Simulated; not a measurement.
**CCl₃NSn: single points with varied inputs**

How do the results and run time of CCl₃NSn respond when the settings are drawn wide?

Computed with an electronic-structure code, Gaussian basis. Level: the settings change from run to run.

**1. The molecule**

The structure was relaxed beforehand with PBE0-D4 in a triple-zeta def2 set. Sn takes a core potential in def2 sets; no spin-orbit term is included.

SMILES `N#[C][Sn]([Cl])([Cl])[Cl]`, 6 atoms, charge 0, spin multiplicity 1.

Atoms are counted from 1 here; the program's logs count them from 0.

Bond lengths: N1–C2 1.151 Å, C2–Sn3 2.088 Å, Sn3–Cl4 2.283 Å, Sn3–Cl5 2.283 Å, Sn3–Cl6 2.283 Å. Angles: N1–C2–Sn3 179.7°, C2–Sn3–Cl4 108.9°, C2–Sn3–Cl5 108.9°, C2–Sn3–Cl6 109.0°, Cl4–Sn3–Cl5 110.0°, Cl4–Sn3–Cl6 110.0°, Cl5–Sn3–Cl6 110.0°.

**2. revPBE0/def2-SVPD**

Options: multiplicity 3, a grid of angular degree 11, a point charge of -1.00 e beside it, D3(BJ) with three-body dispersion.

File in.yaml:

```yaml
crystal:
  periodic: [false, false, false]
  atoms:
    - {symbol: N, position_ang: [1.696216, -1.810949, 1.137922]}
    - {symbol: C, position_ang: [0.980798, -1.048083, 0.656412]}
    - {symbol: Sn, position_ang: [-0.314357, 0.331896, -0.225285]}
    - {symbol: Cl, position_ang: [-2.064542, -0.792319, -1.165394]}
    - {symbol: Cl, position_ang: [0.821839, 1.491548, -1.829984]}
    - {symbol: Cl, position_ang: [-1.077752, 1.763807, 1.380229]}
basis:
  gaussian: {orbitals: def2-SVPD, final_grid: {core_spheres: 5, valence_spheres: 4, degree: 11}, point_charges: [{charge: -1.00, position_ang: [4.332, -0.130, -0.348]}]}
magnetization: {spin_polarized: true, initial_magnetization: 2}
hamiltonian: {xc: {name: revPBE0}, dispersion: d3bjatm}
output: {forces: true}
```

Command:

```
$ dft run in.yaml --threads 4 --pin off --events-out ev --progress --plain --max-ram 10444MiB
```

The log of the run, cut to the lines that bear on the results:

```text
Functional definition: revPBE0
  name "revPBE0"
  cite "Zhang & Yang, Phys. Rev. Lett. 80, 890 (1998) doi:10.1103/PhysRevLett.80.890"
  cite "Adamo & Barone, J. Chem. Phys. 110, 6158 (1999) doi:10.1063/1.478522"
  cite "Perdew, Burke & Ernzerhof, Phys. Rev. Lett. 77, 3865 (1996) doi:10.1103/PhysRevLett.77.3865"
[...]
1561 factors; integrals over basis functions are off by at most 4.0e-4 eV
[...]
mean field -45904.57045090 eV, -1686.9618488351 hartree, gradient 8.3e-8 eV, S^2 2.006722; 10 other end points of the search recorded, 0 dependent functions left out
[...]
reference -45904.57049471 eV, -1686.9618504450 hartree; 44, 42 occupied and 109, 111 virtual orbitals, 1561 factors
Total energy: -45905.04167232 eV, -1686.9791659030 hartree
Atom 0 at     1.696216    -1.810949     1.137922 Å, force     1.128057    -1.383176     0.846635 eV/Å
Atom 1 at     0.980798    -1.048083     0.656412 Å, force    -0.013723     0.167185    -0.006686 eV/Å
Atom 2 at    -0.314357     0.331896    -0.225285 Å, force    -0.112752    -1.580481     2.005410 eV/Å
Atom 3 at    -2.064542    -0.792319    -1.165394 Å, force    -2.619777    -1.779242    -1.290856 eV/Å
Atom 4 at     0.821839     1.491548    -1.829984 Å, force     2.975442     2.640409    -3.684602 eV/Å
Atom 5 at    -1.077752     1.763807     1.380229 Å, force    -1.007613     1.816287     2.222751 eV/Å
Dipole moment:     0.813346     0.282427    -0.485138 e Å
```

Wall time 28 s (4 threads of Arm Neoverse V2, shared host); peak memory 0.8 GiB.

Largest force 5.422 eV/Å, dipole 4.75 D, ⟨S²⟩ 2.007.

**3. PBE0-DH/def2-mTZVPP**

in.yaml: that of step 2 with these lines changed.

```diff
@@ -10,5 +10,4 @@
 basis:
-  gaussian: {orbitals: def2-SVPD, final_grid: {core_spheres: 5, valence_spheres: 4, degree: 11}, point_charges: [{charge: -1.00, position_ang: [4.332, -0.130, -0.348]}]}
-magnetization: {spin_polarized: true, initial_magnetization: 2}
-hamiltonian: {xc: {name: revPBE0}, dispersion: d3bjatm}
+  gaussian: {orbitals: def2-mTZVPP}
+hamiltonian: {xc: {name: PBE0-DH}}
 output: {forces: true}
```

The command is unchanged.

The log of the run, cut to the lines that bear on the results:

```text
Functional definition: PBE0-DH
  name "PBE0-DH"
  cite "Brémond & Adamo, J. Chem. Phys. 135, 024106 (2011) doi:10.1063/1.3604569"
  cite "Perdew, Burke & Ernzerhof, Phys. Rev. Lett. 77, 3865 (1996) doi:10.1103/PhysRevLett.77.3865"
[...]
1542 factors; integrals over basis functions are off by at most 6.4e-4 eV
[...]
mean field -45907.50766192 eV, -1687.0697893493 hartree, gradient 4.9e-6 eV, S^2 0.000000; 0 other end points of the search recorded, 0 dependent functions left out
21 core orbitals not correlated: weight in the atoms' cores, before any rotation towards them, 1.000 or more for the frozen orbitals, at most 0.000 for the correlated occupied ones
reference -45907.50768355 eV, -1687.0697901443 hartree; 22, 22 occupied and 117, 117 virtual orbitals, 1542 factors
second order -31.02758565 eV of doubles, -0.00000000 eV of singles
[...]
Total energy: -45911.38613176 eV, -1687.2123204869 hartree
Atom 0 at     1.696216    -1.810949     1.137922 Å, force    -0.038847     0.041824    -0.022420 eV/Å
Atom 1 at     0.980798    -1.048083     0.656412 Å, force     0.016275    -0.017868     0.005817 eV/Å
Atom 2 at    -0.314357     0.331896    -0.225285 Å, force     0.063927    -0.068075     0.044855 eV/Å
Atom 3 at    -2.064542    -0.792319    -1.165394 Å, force    -0.052552    -0.033378    -0.028173 eV/Å
Atom 4 at     0.821839     1.491548    -1.829984 Å, force     0.033754     0.035009    -0.048119 eV/Å
Atom 5 at    -1.077752     1.763807     1.380229 Å, force    -0.022556     0.042488     0.048040 eV/Å
Dipole moment:    -0.260321     0.277577    -0.175532 e Å
```

It took 8 s on 4 threads of Arm Neoverse V2, shared host; peak memory 0.6 GiB.

Largest force 0.104 eV/Å, dipole 2.01 D.

**4. SVWN5/def2-TZVPD**

Options: atoms shaken by 0.15 Å, a point charge of 2.00 e beside it, the search for lower states set to full.

File in.yaml:

```yaml
crystal:
  periodic: [false, false, false]
  atoms:
    - {symbol: N, position_ang: [1.833189, -1.713801, 1.353077]}
    - {symbol: C, position_ang: [0.973110, -1.103017, 0.355184]}
    - {symbol: Sn, position_ang: [-0.235021, 0.310877, -0.101948]}
    - {symbol: Cl, position_ang: [-2.152244, -1.061344, -1.050475]}
    - {symbol: Cl, position_ang: [1.042675, 1.596476, -1.644680]}
    - {symbol: Cl, position_ang: [-1.054817, 1.721004, 1.372611]}
basis:
  gaussian: {orbitals: def2-TZVPD, point_charges: [{charge: 2.00, position_ang: [6.526, -0.725, -0.380]}]}
hamiltonian: {xc: {name: SVWN5}}
scf: {lower_state_search: full}
output: {forces: true}
```

The command is unchanged.

The log of the run, cut to the lines that bear on the results:

```text
Functional definition: SVWN5
  name "SVWN5"
  cite "Dirac, Proc. Camb. Phil. Soc. 26, 376 (1930) doi:10.1017/S0305004100016108"
  cite "Slater, Phys. Rev. 81, 385 (1951) doi:10.1103/PhysRev.81.385"
  cite "Vosko, Wilk & Nusair, Can. J. Phys. 58, 1200 (1980) doi:10.1139/p80-159"
[...]
1597 factors; their error is unknown
[...]
mean field -45777.19227953 eV, -1682.2807873774 hartree, gradient 1.0e-5 eV, S^2 0.000000; 0 other end points of the search recorded, 0 dependent functions left out
[...]
reference -45777.19235890 eV, -1682.2807902941 hartree; 43, 43 occupied and 225, 225 virtual orbitals, 1597 factors
Total energy: -45777.19235890 eV, -1682.2807902941 hartree
Atom 0 at     1.833189    -1.713801     1.353077 Å, force    -7.655032     5.536650    -9.374503 eV/Å
Atom 1 at     0.973110    -1.103017     0.355184 Å, force    10.404984    -8.157631    10.510610 eV/Å
Atom 2 at    -0.235021     0.310877    -0.101948 Å, force    -3.704066     1.221416    -3.397790 eV/Å
Atom 3 at    -2.152244    -1.061344    -1.050475 Å, force     1.881654     1.389123     0.815108 eV/Å
Atom 4 at     1.042675     1.596476    -1.644680 Å, force    -0.440213    -0.584407     0.574565 eV/Å
Atom 5 at    -1.054817     1.721004     1.372611 Å, force    -0.298997     0.632437     0.824820 eV/Å
Dipole moment:    -0.764930     0.410663     0.115105 e Å
```

It took 2.3 s on 4 threads of Arm Neoverse V2, shared host; peak memory 0.47 GiB.

Largest force 16.890 eV/Å, dipole 4.21 D.

**5. SVWN5/x2c-TZVPPall**

Set apart from the defaults: atoms shaken by 0.03 Å, a point charge of 1.00 e beside it, the search for lower states set to off.

File in.yaml:

```yaml
crystal:
  periodic: [false, false, false]
  atoms:
    - {symbol: N, position_ang: [1.717818, -1.815490, 1.168195]}
    - {symbol: C, position_ang: [0.939856, -1.048497, 0.643576]}
    - {symbol: Sn, position_ang: [-0.352219, 0.316944, -0.218908]}
    - {symbol: Cl, position_ang: [-2.073601, -0.786307, -1.128233]}
    - {symbol: Cl, position_ang: [0.791348, 1.483894, -1.834664]}
    - {symbol: Cl, position_ang: [-1.070699, 1.767121, 1.451415]}
basis:
  gaussian: {orbitals: x2c-TZVPPall, point_charges: [{charge: 1.00, position_ang: [4.564, -0.861, -0.308]}]}
hamiltonian: {xc: {name: SVWN5}}
scf: {lower_state_search: off}
output: {forces: true}
```

The command is unchanged.

The log of the run, cut to the lines that bear on the results:

```text
Functional definition: SVWN5
  name "SVWN5"
  cite "Dirac, Proc. Camb. Phil. Soc. 26, 376 (1930) doi:10.1017/S0305004100016108"
  cite "Slater, Phys. Rev. 81, 385 (1951) doi:10.1103/PhysRev.81.385"
  cite "Vosko, Wilk & Nusair, Can. J. Phys. 58, 1200 (1980) doi:10.1139/p80-159"
[...]
1794 factors; their error is unknown
[...]
mean field -207986.25029768 eV, -7643.3537202960 hartree, gradient 5.8e-6 eV, S^2 0.000000; 0 other end points of the search recorded, 0 dependent functions left out
[...]
reference -207986.25033196 eV, -7643.3537215557 hartree; 57, 57 occupied and 191, 191 virtual orbitals, 1794 factors
Total energy: -207986.25033196 eV, -7643.3537215557 hartree
Relativity: scalar
Atom 0 at     1.717818    -1.815490     1.168195 Å, force    -3.040058     3.443159    -2.481028 eV/Å
Atom 1 at     0.939856    -1.048497     0.643576 Å, force     3.786785    -3.606920     2.472421 eV/Å
Atom 2 at    -0.352219     0.316944    -0.218908 Å, force    -0.611606     1.262612     0.455255 eV/Å
Atom 3 at    -2.073601    -0.786307    -1.128233 Å, force    -0.320737    -0.259698    -0.201802 eV/Å
Atom 4 at     0.791348     1.483894    -1.834664 Å, force     0.061561    -0.181610     0.191523 eV/Å
Atom 5 at    -1.070699     1.767121     1.451415 Å, force     0.335649    -0.532414    -0.592933 eV/Å
Dipole moment:    -0.784065     0.366167    -0.223976 e Å
Checks for a lower state left out: stability, starts, cluster_reference, orbital_swaps, neighbouring_geometries, increment
```

It took 1.9 s on 4 threads of Arm Neoverse V2, shared host; peak memory 0.43 GiB.

Largest force 5.785 eV/Å, dipole 4.29 D.

**6. CCSD/def2-mTZVPP**

Set apart from the defaults: a point charge of 1.00 e beside it, correlated electrons set to outside_noble_gas.

File in.yaml:

```yaml
crystal:
  periodic: [false, false, false]
  atoms:
    - {symbol: N, position_ang: [1.696216, -1.810949, 1.137922]}
    - {symbol: C, position_ang: [0.980798, -1.048083, 0.656412]}
    - {symbol: Sn, position_ang: [-0.314357, 0.331896, -0.225285]}
    - {symbol: Cl, position_ang: [-2.064542, -0.792319, -1.165394]}
    - {symbol: Cl, position_ang: [0.821839, 1.491548, -1.829984]}
    - {symbol: Cl, position_ang: [-1.077752, 1.763807, 1.380229]}
basis:
  gaussian: {orbitals: def2-mTZVPP, point_charges: [{charge: 1.00, position_ang: [6.068, 0.540, -0.485]}]}
hamiltonian: {xc: {name: HF}}
correlation: {method: ccsd, electrons: outside_noble_gas}
```

Launched as before.

The log of the run, cut to the lines that bear on the results:

```text
Functional definition: HF
  name "HF"
  cite "Fock, Z. Phys. 61, 126 (1930) doi:10.1007/BF01340294"
  parent pbe
[...]
1542 factors; integrals over basis functions are off by at most 6.4e-4 eV
[...]
mean field -45833.67003660 eV, -1684.3563066677 hartree, gradient 8.2e-7 eV, S^2 0.000000; 0 other end points of the search recorded, 0 dependent functions left out
26 core orbitals not correlated: weight in the atoms' cores, before any rotation towards them, 0.990 or more for the frozen orbitals, at most 0.008 for the correlated occupied ones
reference -45833.67003660 eV, -1684.3563066677 hartree; 17, 17 occupied and 117, 117 virtual orbitals, 1542 factors
second order -22.97641887 eV of doubles, -0.00000000 eV of singles
cycle   1  -23.23552037 eV  change   -2.6e-1 eV  update   1.1e-1
[...]
cycle   9  -23.93370014 eV  change   -1.7e-5 eV  update   2.6e-5
Total energy: -45857.60373674 eV, -1685.2358539250 hartree
```

It took 8 s on 4 threads of Arm Neoverse V2, shared host; peak memory 1.2 GiB.

T1 0.011.

**7. B97M-V/def2-SVP**

Options: charge +1, multiplicity 2, a point charge of -1.00 e beside it.

in.yaml: that of step 6 with these lines changed.

```diff
@@ -10,4 +10,6 @@
 basis:
-  gaussian: {orbitals: def2-mTZVPP, point_charges: [{charge: 1.00, position_ang: [6.068, 0.540, -0.485]}]}
-hamiltonian: {xc: {name: HF}}
-correlation: {method: ccsd, electrons: outside_noble_gas}
+  gaussian: {orbitals: def2-SVP, point_charges: [{charge: -1.00, position_ang: [6.563, -0.437, 0.114]}]}
+total_charge: 1
+magnetization: {spin_polarized: true, initial_magnetization: 1}
+hamiltonian: {xc: {name: B97M-V}}
+output: {forces: true}
```

Same command.

The log of the run, cut to the lines that bear on the results:

```text
Functional definition: B97M-V
  name "B97M-V"
  cite "Mardirossian & Head-Gordon, J. Chem. Phys. 142, 074111 (2015) doi:10.1063/1.4907719"
  cite "Becke, J. Chem. Phys. 107, 8554 (1997) doi:10.1063/1.475007"
  cite "Vydrov & Van Voorhis, J. Chem. Phys. 133, 244103 (2010) doi:10.1063/1.3521275"
  # Of w^i u^j: cxij and so on, Table III.
[...]
  gx(w, u) = cx00 + cx01*u + cx02*u^2 + (cx10 + cx11*u)*w
  gss(w, u) = css00 + css02*u^2 + css10*w + (css32*w^3 + css42*w^4)*u^2
  gos(w, u) = cos00 + cos01*u + cos03*u^3 + cos10*w + cos32*w^3*u^2
[...]
      + integral(e_c_pw_mod_opposite_spin*gos(b97_w_opposite, b97_u_opposite)) + vv10(b, c)
1206 factors; their error is unknown
[...]
mean field -45895.80268219 eV, -1686.6396392783 hartree, gradient 2.2e-6 eV, S^2 0.753855; 10 other end points of the search recorded, 0 dependent functions left out
[...]
reference -45895.80272829 eV, -1686.6396409723 hartree; 43, 42 occupied and 65, 66 virtual orbitals, 1206 factors
Total energy: -45895.80272829 eV, -1686.6396409723 hartree
Atom 0 at     1.696216    -1.810949     1.137922 Å, force     0.961560    -1.194177     0.738495 eV/Å
Atom 1 at     0.980798    -1.048083     0.656412 Å, force    -0.516039     0.938399    -0.583948 eV/Å
Atom 2 at    -0.314357     0.331896    -0.225285 Å, force     0.306022    -0.465339     0.448786 eV/Å
Atom 3 at    -2.064542    -0.792319    -1.165394 Å, force    -0.667106    -0.356930    -0.404346 eV/Å
Atom 4 at     0.821839     1.491548    -1.829984 Å, force     0.538687     0.491987    -0.745422 eV/Å
Atom 5 at    -1.077752     1.763807     1.380229 Å, force    -0.301574     0.547970     0.565650 eV/Å
Dipole moment:     0.257545     0.071801    -0.095840 e Å
```

Run time: 49 s. Hardware: 4 threads of Arm Neoverse V2, shared host; peak memory 0.5 GiB.

Largest force 1.702 eV/Å, ⟨S²⟩ 0.754.

**8. CAM-B3LYP/def2-SVP**

This run has multiplicity 3, atoms shaken by 0.03 Å, D3(BJ) with three-body dispersion, high accuracy.

File in.yaml:

```yaml
crystal:
  periodic: [false, false, false]
  atoms:
    - {symbol: N, position_ang: [1.721819, -1.799331, 1.120916]}
    - {symbol: C, position_ang: [1.060624, -1.017942, 0.615371]}
    - {symbol: Sn, position_ang: [-0.330191, 0.332103, -0.254426]}
    - {symbol: Cl, position_ang: [-2.099751, -0.803744, -1.159411]}
    - {symbol: Cl, position_ang: [0.797526, 1.454509, -1.822565]}
    - {symbol: Cl, position_ang: [-1.053841, 1.770789, 1.363632]}
basis:
  gaussian: {orbitals: def2-SVP}
magnetization: {spin_polarized: true, initial_magnetization: 2}
hamiltonian: {xc: {name: CAM-B3LYP}, dispersion: d3bjatm}
accuracy: high
```

Same command.

The log of the run, cut to the lines that bear on the results:

```text
Functional definition: CAM-B3LYP
  name "CAM-B3LYP"
  cite "Yanai, Tew & Handy, Chem. Phys. Lett. 393, 51 (2004) doi:10.1016/j.cplett.2004.06.011"
  cite "Iikura, Tsuneda, Yanai & Hirao, J. Chem. Phys. 115, 3540 (2001) doi:10.1063/1.1383587"
  cite "Becke, Phys. Rev. A 38, 3098 (1988) doi:10.1103/PhysRevA.38.3098"
  cite "Lee, Yang & Parr, Phys. Rev. B 37, 785 (1988) doi:10.1103/PhysRevB.37.785"
  cite "Vosko, Wilk & Nusair, Can. J. Phys. 58, 1200 (1980) doi:10.1139/p80-159"
[...]
  # Exact exchange under (alpha + beta erf(omega r))/r, Becke's under what is left of 1/r.
[...]
2297 factors; integrals over basis functions are off by at most 1.3e-8 eV
475 factors; integrals over basis functions are off by at most 1.7e-9 eV
[...]
mean field -45908.69353369 eV, -1687.1133693328 hartree, gradient 6.2e-8 eV, S^2 2.008849; 6 other end points of the search recorded, 0 dependent functions left out
reference -45908.69355314 eV, -1687.1133700476 hartree; 44, 42 occupied and 64, 66 virtual orbitals, 2297 factors
Total energy: -45908.94032715 eV, -1687.1224388255 hartree
```

Run time: 16 s. Hardware: 4 threads of Arm Neoverse V2, shared host; peak memory 1 GiB.

⟨S²⟩ 2.009.

**9. LC-wPBE/def2-mTZVPP**

Set apart from the defaults: finite nuclei.

File in.yaml:

```yaml
crystal:
  periodic: [false, false, false]
  atoms:
    - {symbol: N, position_ang: [1.696216, -1.810949, 1.137922]}
    - {symbol: C, position_ang: [0.980798, -1.048083, 0.656412]}
    - {symbol: Sn, position_ang: [-0.314357, 0.331896, -0.225285]}
    - {symbol: Cl, position_ang: [-2.064542, -0.792319, -1.165394]}
    - {symbol: Cl, position_ang: [0.821839, 1.491548, -1.829984]}
    - {symbol: Cl, position_ang: [-1.077752, 1.763807, 1.380229]}
basis:
  gaussian: {orbitals: def2-mTZVPP, nuclear_model: gaussian}
hamiltonian: {xc: {name: LC-wPBE}}
output: {forces: true}
```

The command is unchanged.

The log of the run, cut to the lines that bear on the results:

```text
Functional definition: LC-wPBE
  name "LC-wPBE"
  cite "Vydrov & Scuseria, J. Chem. Phys. 125, 234109 (2006) doi:10.1063/1.2409292"
  cite "Heyd & Scuseria, J. Chem. Phys. 120, 7274 (2004) doi:10.1063/1.1668634"
  cite "Ernzerhof & Perdew, J. Chem. Phys. 109, 3313 (1998) doi:10.1063/1.476928"
  cite "Perdew, Burke & Ernzerhof, Phys. Rev. Lett. 77, 3865 (1996) doi:10.1103/PhysRevLett.77.3865"
  parent pbe
[...]
1501 factors; their error is unknown
497 factors; integrals over basis functions are off by at most 2.7e-5 eV
[...]
mean field -45919.35298402 eV, -1687.5050969074 hartree, gradient 5.7e-5 eV, S^2 0.000000; 0 other end points of the search recorded, 0 dependent functions left out
[...]
reference -45919.35298403 eV, -1687.5050969077 hartree; 43, 43 occupied and 117, 117 virtual orbitals, 1501 factors
Total energy: -45919.35298403 eV, -1687.5050969077 hartree
Atom 0 at     1.696216    -1.810949     1.137922 Å, force    -0.444785     0.474718    -0.295435 eV/Å
Atom 1 at     0.980798    -1.048083     0.656412 Å, force     0.352377    -0.376360     0.231193 eV/Å
Atom 2 at    -0.314357     0.331896    -0.225285 Å, force     0.009873    -0.010435     0.008215 eV/Å
Atom 3 at    -2.064542    -0.792319    -1.165394 Å, force     0.114332     0.079632     0.060973 eV/Å
Atom 4 at     0.821839     1.491548    -1.829984 Å, force    -0.080192    -0.074200     0.105683 eV/Å
Atom 5 at    -1.077752     1.763807     1.380229 Å, force     0.048395    -0.093355    -0.110629 eV/Å
Dipole moment:    -0.259861     0.277095    -0.175164 e Å
```

Run time: 2.1 s. Hardware: 4 threads of Arm Neoverse V2, shared host; peak memory 0.34 GiB.

Largest force 0.714 eV/Å, dipole 2.01 D.

**10. MP2/def2-SVPD**

Set apart from the defaults: a grid of angular degree 11, finite nuclei, relativity set to none, correlated electrons set to all, high accuracy.

in.yaml: that of step 9 with these lines changed.

```diff
@@ -10,4 +10,5 @@
 basis:
-  gaussian: {orbitals: def2-mTZVPP, nuclear_model: gaussian}
-hamiltonian: {xc: {name: LC-wPBE}}
-output: {forces: true}
+  gaussian: {orbitals: def2-SVPD, final_grid: {core_spheres: 5, valence_spheres: 4, degree: 11}, nuclear_model: gaussian}
+hamiltonian: {xc: {name: HF}, pseudopotentials: {relativity: none}}
+correlation: {method: mp2, electrons: all}
+accuracy: high
```

Launched as before.

The log of the run:

```text
Functional definition: HF
  name "HF"
  cite "Fock, Z. Phys. 61, 126 (1930) doi:10.1007/BF01340294"
  parent pbe
  exchange = exact_x
  correlation = 0
3055 factors; integrals over basis functions are off by at most 5.9e-9 eV
mean field evaluation 1: about -45813.9704 eV, gradient 3.7e1 eV
mean field evaluation 2: about -45814.5645 eV, gradient 3.7e1 eV
mean field evaluation 4: about -45818.4017 eV, gradient 3.9e0 eV
mean field evaluation 8: about -45818.4837 eV, gradient 4.9e-1 eV
mean field evaluation 16: about -45818.4847 eV, gradient 7.5e-9 eV
mean field -45818.48465469 eV, -1683.7982541754 hartree, gradient 3.0e-8 eV, S^2 0.000000; 0 other end points of the search recorded, 0 dependent functions left out
reference -45818.48465469 eV, -1683.7982541754 hartree; 43, 43 occupied and 110, 110 virtual orbitals, 3055 factors
second order -23.99861676 eV of doubles, -0.00000000 eV of singles
Total energy: -45842.48327144 eV, -1684.6801870744 hartree
```

Run time: 4.8 s. Hardware: 4 threads of Arm Neoverse V2, shared host; peak memory 0.8 GiB.

**11. All runs side by side**

| level | charge | multiplicity | geometry | functions | energy (eV) | time |
| --- | --- | --- | --- | --- | --- | --- |
| revPBE0/def2-SVPD | 0 | 3 | relaxed, point charge | 153 | -45905.042 | 28 s |
| PBE0-DH/def2-mTZVPP | 0 | 1 | relaxed | 160 | -45911.386 | 8 s |
| SVWN5/def2-TZVPD | 0 | 1 | shaken, point charge | 268 | -45777.192 | 2.3 s |
| SVWN5/x2c-TZVPPall | 0 | 1 | shaken, point charge | 248 | -207986.250 | 1.9 s |
| CCSD/def2-mTZVPP | 0 | 1 | relaxed, point charge | 160 | -45857.604 | 8 s |
| B97M-V/def2-SVP | 1 | 2 | relaxed, point charge | 108 | -45895.803 | 49 s |
| CAM-B3LYP/def2-SVP | 0 | 3 | shaken | 108 | -45908.940 | 16 s |
| LC-wPBE/def2-mTZVPP | 0 | 1 | relaxed | 160 | -45919.353 | 2.1 s |
| MP2/def2-SVPD | 0 | 1 | relaxed | 153 | -45842.483 | 4.8 s |

**12. Results**

| quantity | value |
| --- | --- |
| runs | 9 |
| quickest | SVWN5/x2c-TZVPPall, 1.9 s |
| slowest | B97M-V/def2-SVP, 49 s |
| spread of total energies, same state and geometry | 76.9 eV |
| dipole, same state and geometry | 2.01 to 2.01 D |

**Reading.** B97M-V/def2-SVP took 25 times as long as SVWN5/x2c-TZVPPall. The jobs differ in tasks and options as well as level. At the PBE0-D4/def2-TZVP geometry and in the same state, runs without warnings or point charges leave forces up to 0.71 eV/Å (LC-wPBE/def2-mTZVPP).
